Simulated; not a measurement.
# BH₆NO₂Si: one molecule under many settings

How do the results and run time of BH₆NO₂Si respond when the settings are drawn wide?

Computed with an electronic-structure code, Gaussian basis. Level: the settings change from run to run.

## (1) The molecule

The geometry comes from an earlier relaxation with PBE0-D4 in a triple-zeta def2 set; it is a stationary point, not always the lowest conformer.

SMILES `N[SiH2]B(O)O`, 11 atoms, charge 0, spin multiplicity 1.

Atoms are counted from 1 here; the program's logs count them from 0.

Bond lengths: N1–Si2 1.744 Å, N1–H6 1.010 Å, N1–H7 1.009 Å, Si2–B3 2.037 Å, Si2–H8 1.491 Å, Si2–H9 1.498 Å, B3–O4 1.359 Å, B3–O5 1.360 Å, O4–H10 0.965 Å, O5–H11 0.958 Å. Angles: Si2–N1–H6 117.7°, Si2–N1–H7 118.0°, H6–N1–H7 109.2°, N1–Si2–B3 103.3°, N1–Si2–H8 105.7°, N1–Si2–H9 115.0°, B3–Si2–H8 112.4°, B3–Si2–H9 114.0°, H8–Si2–H9 106.3°, Si2–B3–O4 115.1°, Si2–B3–O5 128.4°, O4–B3–O5 116.5°, B3–O4–H10 110.5°, B3–O5–H11 113.5°.

## (2) wB97/6-31G

Set apart from the defaults: unrestricted orbitals.

File in.yaml:

```yaml
crystal:
  periodic: [false, false, false]
  atoms:
    - {symbol: N, position_ang: [0.845560, 0.225939, 1.516523]}
    - {symbol: Si, position_ang: [-0.639332, -0.033725, 0.639000]}
    - {symbol: B, position_ang: [-0.035305, -0.064635, -1.306505]}
    - {symbol: O, position_ang: [1.196743, 0.460639, -1.536134]}
    - {symbol: O, position_ang: [-0.704181, -0.539022, -2.391811]}
    - {symbol: H, position_ang: [1.497898, -0.543054, 1.573924]}
    - {symbol: H, position_ang: [0.791287, 0.682399, 2.414746]}
    - {symbol: H, position_ang: [-1.501061, 1.142935, 0.946495]}
    - {symbol: H, position_ang: [-1.417920, -1.244059, 1.054973]}
    - {symbol: H, position_ang: [1.588989, 0.773828, -0.712004]}
    - {symbol: H, position_ang: [-1.557376, -0.918243, -2.178607]}
basis:
  gaussian: {orbitals: 6-31G}
magnetization: {spin_polarized: true, initial_magnetization: 0}
hamiltonian: {xc: {name: wB97}}
output: {forces: true}
```

Launch:

```bash
$ dft run in.yaml --threads 4 --pin off --events-out ev --progress --plain --max-ram 10444MiB
```

Output, shortened:

```text
Functional definition: wB97
  name "wB97"
  cite "Chai & Head-Gordon, J. Chem. Phys. 128, 084106 (2008) doi:10.1063/1.2834918"
  cite "Becke, J. Chem. Phys. 107, 8554 (1997) doi:10.1063/1.475007"
[...]
  # The coefficients of nought are those of the uniform gas.
[...]
      + integral(e_c_pw_opposite_spin*poly(b97_u_opposite, 1, cos1, cos2, cos3, cos4))
740 factors; integrals over basis functions are off by at most 2.3e-4 eV
348 factors; integrals over basis functions are off by at most 1.2e-5 eV
[...]
mean field -14233.41508603 eV, -523.0683566564 hartree, gradient 1.6e-5 eV, S^2 0.000000; 0 other end points of the search recorded, 0 dependent functions left out
[...]
reference -14233.41507799 eV, -523.0683563609 hartree; 24, 24 occupied and 37, 37 virtual orbitals, 740 factors
Total energy: -14233.41507799 eV, -523.0683563609 hartree
Atom 0 at     0.845560     0.225939     1.516523 Å, force     0.863999    -0.276331     0.936353 eV/Å
Atom 1 at    -0.639332    -0.033725     0.639000 Å, force    -1.085774    -0.093035    -1.033796 eV/Å
Atom 2 at    -0.035305    -0.064635    -1.306505 Å, force    -0.063127     0.048122     0.425456 eV/Å
Atom 3 at     1.196743     0.460639    -1.536134 Å, force     0.457610     0.209161    -0.026135 eV/Å
Atom 4 at    -0.704181    -0.539022    -2.391811 Å, force    -0.368927    -0.218511    -0.390657 eV/Å
Atom 5 at     1.497898    -0.543054     1.573924 Å, force     0.322366     0.002442    -0.162673 eV/Å
Atom 6 at     0.791287     0.682399     2.414746 Å, force     0.136362     0.367346     0.013293 eV/Å
Atom 7 at    -1.501061     1.142935     0.946495 Å, force    -0.151317     0.187013     0.027062 eV/Å
Atom 8 at    -1.417920    -1.244059     1.054973 Å, force    -0.133782    -0.226241     0.094432 eV/Å
Atom 9 at     1.588989     0.773828    -0.712004 Å, force     0.680507     0.357587     0.409168 eV/Å
Atom 10 at    -1.557376    -0.918243    -2.178607 Å, force    -0.657916    -0.357552    -0.292504 eV/Å
Dipole moment:    -0.242169    -0.201599     0.786910 e Å
```

Run time: 2.7 s. Hardware: 4 threads of Arm Neoverse V2, shared host; peak memory 0.49 GiB.

Largest force 1.502 eV/Å, dipole 4.07 D, ⟨S²⟩ 0.000.

## (3) SPW92/pcseg-2

This run has coordinates scaled by 0.96, a point charge of 2.00 e beside it.

File in.yaml:

```yaml
crystal:
  periodic: [false, false, false]
  atoms:
    - {symbol: N, position_ang: [0.811738, 0.216901, 1.455862]}
    - {symbol: Si, position_ang: [-0.613759, -0.032376, 0.613440]}
    - {symbol: B, position_ang: [-0.033893, -0.062050, -1.254245]}
    - {symbol: O, position_ang: [1.148873, 0.442213, -1.474688]}
    - {symbol: O, position_ang: [-0.676014, -0.517461, -2.296138]}
    - {symbol: H, position_ang: [1.437982, -0.521332, 1.510967]}
    - {symbol: H, position_ang: [0.759636, 0.655103, 2.318156]}
    - {symbol: H, position_ang: [-1.441019, 1.097217, 0.908635]}
    - {symbol: H, position_ang: [-1.361203, -1.194297, 1.012774]}
    - {symbol: H, position_ang: [1.525430, 0.742875, -0.683524]}
    - {symbol: H, position_ang: [-1.495081, -0.881513, -2.091463]}
basis:
  gaussian: {orbitals: pcseg-2, point_charges: [{charge: 2.00, position_ang: [4.887, -0.036, 0.071]}]}
hamiltonian: {xc: {name: SPW92}}
output: {forces: true}
```

Same command.

Output, shortened:

```text
Functional definition: SPW92
  name "SPW92"
  cite "Dirac, Proc. Camb. Phil. Soc. 26, 376 (1930) doi:10.1017/S0305004100016108"
  cite "Slater, Phys. Rev. 81, 385 (1951) doi:10.1103/PhysRev.81.385"
  cite "Perdew & Wang, Phys. Rev. B 45, 13244 (1992) doi:10.1103/PhysRevB.45.13244"
[...]
1208 factors; their error is unknown
[...]
mean field -14160.77876394 eV, -520.3990210542 hartree, gradient 4.9e-5 eV, S^2 0.000000; 0 other end points of the search recorded, 0 dependent functions left out
[...]
reference -14160.77881489 eV, -520.3990229265 hartree; 24, 24 occupied and 214, 214 virtual orbitals, 1208 factors
Total energy: -14160.77881489 eV, -520.3990229265 hartree
Atom 0 at     0.811738     0.216901     1.455862 Å, force     1.453943     1.093347    -1.270403 eV/Å
Atom 1 at    -0.613759    -0.032376     0.613440 Å, force    -1.591387    -0.335308    -1.112462 eV/Å
Atom 2 at    -0.033893    -0.062050    -1.254245 Å, force    -1.974772    -0.667381     0.981775 eV/Å
Atom 3 at     1.148873     0.442213    -1.474688 Å, force     2.873762     0.298125    -2.798972 eV/Å
Atom 4 at    -0.676014    -0.517461    -2.296138 Å, force     1.677296     0.470028    -1.881007 eV/Å
Atom 5 at     1.437982    -0.521332     1.510967 Å, force     1.287314    -2.177385     0.376060 eV/Å
Atom 6 at     0.759636     0.655103     2.318156 Å, force    -0.143446     1.292781     2.359860 eV/Å
Atom 7 at    -1.441019     1.097217     0.908635 Å, force    -0.636425     1.051384     0.252712 eV/Å
Atom 8 at    -1.361203    -1.194297     1.012774 Å, force    -0.474633    -1.015621     0.400531 eV/Å
Atom 9 at     1.525430     0.742875    -0.683524 Å, force     0.654745     1.155258     2.556773 eV/Å
Atom 10 at    -1.495081    -0.881513    -2.091463 Å, force    -2.826224    -1.262508     0.334525 eV/Å
Dipole moment:    -0.756543    -0.193648     0.588465 e Å
```

It took 1.4 s on 4 threads of Arm Neoverse V2, shared host; peak memory 0.49 GiB.

Largest force 4.023 eV/Å, dipole 4.70 D.

## (4) RPA/cc-pVTZ

Options: charge +1, multiplicity 2.

File in.yaml:

```yaml
crystal:
  periodic: [false, false, false]
  atoms:
    - {symbol: N, position_ang: [0.845560, 0.225939, 1.516523]}
    - {symbol: Si, position_ang: [-0.639332, -0.033725, 0.639000]}
    - {symbol: B, position_ang: [-0.035305, -0.064635, -1.306505]}
    - {symbol: O, position_ang: [1.196743, 0.460639, -1.536134]}
    - {symbol: O, position_ang: [-0.704181, -0.539022, -2.391811]}
    - {symbol: H, position_ang: [1.497898, -0.543054, 1.573924]}
    - {symbol: H, position_ang: [0.791287, 0.682399, 2.414746]}
    - {symbol: H, position_ang: [-1.501061, 1.142935, 0.946495]}
    - {symbol: H, position_ang: [-1.417920, -1.244059, 1.054973]}
    - {symbol: H, position_ang: [1.588989, 0.773828, -0.712004]}
    - {symbol: H, position_ang: [-1.557376, -0.918243, -2.178607]}
basis:
  gaussian: {orbitals: cc-pVTZ}
total_charge: 1
magnetization: {spin_polarized: true, initial_magnetization: 1}
hamiltonian: {xc: {name: HF}}
correlation: {method: rpa}
```

The command is unchanged.

Output, shortened:

```text
Functional definition: HF
  name "HF"
  cite "Fock, Z. Phys. 61, 126 (1930) doi:10.1007/BF01340294"
  parent pbe
[...]
1395 factors; integrals over basis functions are off by at most 8.0e-4 eV
[...]
mean field -14182.35649480 eV, -521.1919880375 hartree, gradient 1.8e-6 eV, S^2 0.765118; 7 other end points of the search recorded, 0 dependent functions left out
9 core orbitals not correlated: weight in the atoms' cores, before any rotation towards them, 1.000 or more for the frozen orbitals, at most 0.000 for the correlated occupied ones
reference -14182.35649480 eV, -521.1919880375 hartree; 15, 14 occupied and 214, 215 virtual orbitals, 1395 factors
Total energy: -14210.89069433 eV, -522.2406005291 hartree
```

Wall time 16 s (4 threads of Arm Neoverse V2, shared host); peak memory 0.68 GiB.

⟨S²⟩ 0.765.

## (5) PBEsol/cc-pVTZ

Set apart from the defaults: high accuracy.

in.yaml: that of step 4 with these lines changed.

```diff
@@ -16,5 +16,3 @@
   gaussian: {orbitals: cc-pVTZ}
-total_charge: 1
-magnetization: {spin_polarized: true, initial_magnetization: 1}
-hamiltonian: {xc: {name: HF}}
-correlation: {method: rpa}
+hamiltonian: {xc: {name: PBEsol}}
+accuracy: high
```

Launched as before.

Output:

```text
Functional definition: PBEsol
  name "PBEsol"
  cite "Perdew et al., Phys. Rev. Lett. 100, 136406 (2008) doi:10.1103/PhysRevLett.100.136406"
  cite "Perdew, Burke & Ernzerhof, Phys. Rev. Lett. 77, 3865 (1996) doi:10.1103/PhysRevLett.77.3865"
  parent pbesol
  exchange = pbesol_x
  correlation = pbesol_c
4287 factors; integrals over basis functions are off by at most 1.6e-8 eV
mean field evaluation 1: about -14176.9628 eV, gradient 9.7e1 eV
mean field evaluation 2: about -14121.2297 eV, gradient 1.8e2 eV
mean field evaluation 4: about -14192.4229 eV, gradient 1.5e1 eV
mean field evaluation 8: about -14192.8355 eV, gradient 5.4e-1 eV
mean field evaluation 16: about -14192.8361 eV, gradient 2.3e-5 eV
mean field -14192.83611236 eV, -521.5771068796 hartree, gradient 5.0e-8 eV, S^2 0.000000; 0 other end points of the search recorded, 0 dependent functions left out
reference -14192.83611679 eV, -521.5771070422 hartree; 24, 24 occupied and 214, 214 virtual orbitals, 4287 factors
Total energy: -14192.83611679 eV, -521.5771070422 hartree
```

Run time: 9.5 s. Hardware: 4 threads of Arm Neoverse V2, shared host; peak memory 1.4 GiB.

## (6) BHLYP/def2-TZVP

This run has coordinates scaled by 0.92, density fitting with cc-pVTZ-jkfit, the search for lower states set to off.

File in.yaml:

```yaml
crystal:
  periodic: [false, false, false]
  atoms:
    - {symbol: N, position_ang: [0.777915, 0.207864, 1.395201]}
    - {symbol: Si, position_ang: [-0.588186, -0.031027, 0.587880]}
    - {symbol: B, position_ang: [-0.032481, -0.059464, -1.201985]}
    - {symbol: O, position_ang: [1.101004, 0.423788, -1.413243]}
    - {symbol: O, position_ang: [-0.647847, -0.495900, -2.200466]}
    - {symbol: H, position_ang: [1.378066, -0.499610, 1.448010]}
    - {symbol: H, position_ang: [0.727984, 0.627807, 2.221566]}
    - {symbol: H, position_ang: [-1.380976, 1.051500, 0.870775]}
    - {symbol: H, position_ang: [-1.304486, -1.144534, 0.970575]}
    - {symbol: H, position_ang: [1.461870, 0.711921, -0.655044]}
    - {symbol: H, position_ang: [-1.432786, -0.844784, -2.004318]}
basis:
  gaussian: {orbitals: def2-TZVP, fitting: {mean_field: cc-pVTZ-jkfit}}
hamiltonian: {xc: {name: BHLYP}}
scf: {lower_state_search: off}
output: {forces: true}
```

Same command.

Output, shortened:

```text
Functional definition: BHLYP
  name "BHLYP"
  cite "Becke, J. Chem. Phys. 98, 1372 (1993) doi:10.1063/1.464304"
  cite "Becke, Phys. Rev. A 38, 3098 (1988) doi:10.1103/PhysRevA.38.3098"
  cite "Lee, Yang & Parr, Phys. Rev. B 37, 785 (1988) doi:10.1103/PhysRevB.37.785"
[...]
617 factors; integrals over basis functions are off by at most 6.6e-1 eV
[...]
mean field -14236.80905743 eV, -523.1930828048 hartree, gradient 6.2e-6 eV, S^2 0.000000; 0 other end points of the search recorded, 0 dependent functions left out
[...]
reference -14236.80922961 eV, -523.1930891323 hartree; 24, 24 occupied and 173, 173 virtual orbitals, 617 factors
Total energy: -14236.80922961 eV, -523.1930891323 hartree
Atom 0 at     0.777915     0.207864     1.395201 Å, force     1.313492     1.624124    -0.999934 eV/Å
Atom 1 at    -0.588186    -0.031027     0.587880 Å, force    -2.294613    -0.514745    -0.849914 eV/Å
Atom 2 at    -0.032481    -0.059464    -1.201985 Å, force    -1.688686    -0.326071     2.629235 eV/Å
Atom 3 at     1.101004     0.423788    -1.413243 Å, force     4.192110     1.225966    -4.340281 eV/Å
Atom 4 at    -0.647847    -0.495900    -2.200466 Å, force     0.418986    -0.627104    -5.939958 eV/Å
Atom 5 at     1.378066    -0.499610     1.448010 Å, force     3.063624    -3.176212     0.178779 eV/Å
Atom 6 at     0.727984     0.627807     2.221566 Å, force    -0.033294     2.141040     3.862333 eV/Å
Atom 7 at    -1.380976     1.051500     0.870775 Å, force    -1.597469     2.034950     0.511390 eV/Å
Atom 8 at    -1.304486    -1.144534     0.970575 Å, force    -1.365936    -2.050363     0.716670 eV/Å
Atom 9 at     1.461870     0.711921    -0.655044 Å, force     2.370836     1.685425     3.619200 eV/Å
Atom 10 at    -1.432786    -0.844784    -2.004318 Å, force    -4.379050    -2.017010     0.612480 eV/Å
Dipole moment:    -0.054296    -0.139829     0.604431 e Å
Checks for a lower state left out: stability, starts, cluster_reference, orbital_swaps, neighbouring_geometries, increment
```

Run time: 1.1 s. Hardware: 4 threads of Arm Neoverse V2, shared host; peak memory 0.49 GiB.

Largest force 6.158 eV/Å, dipole 2.99 D.

[end of part 1 of 2]
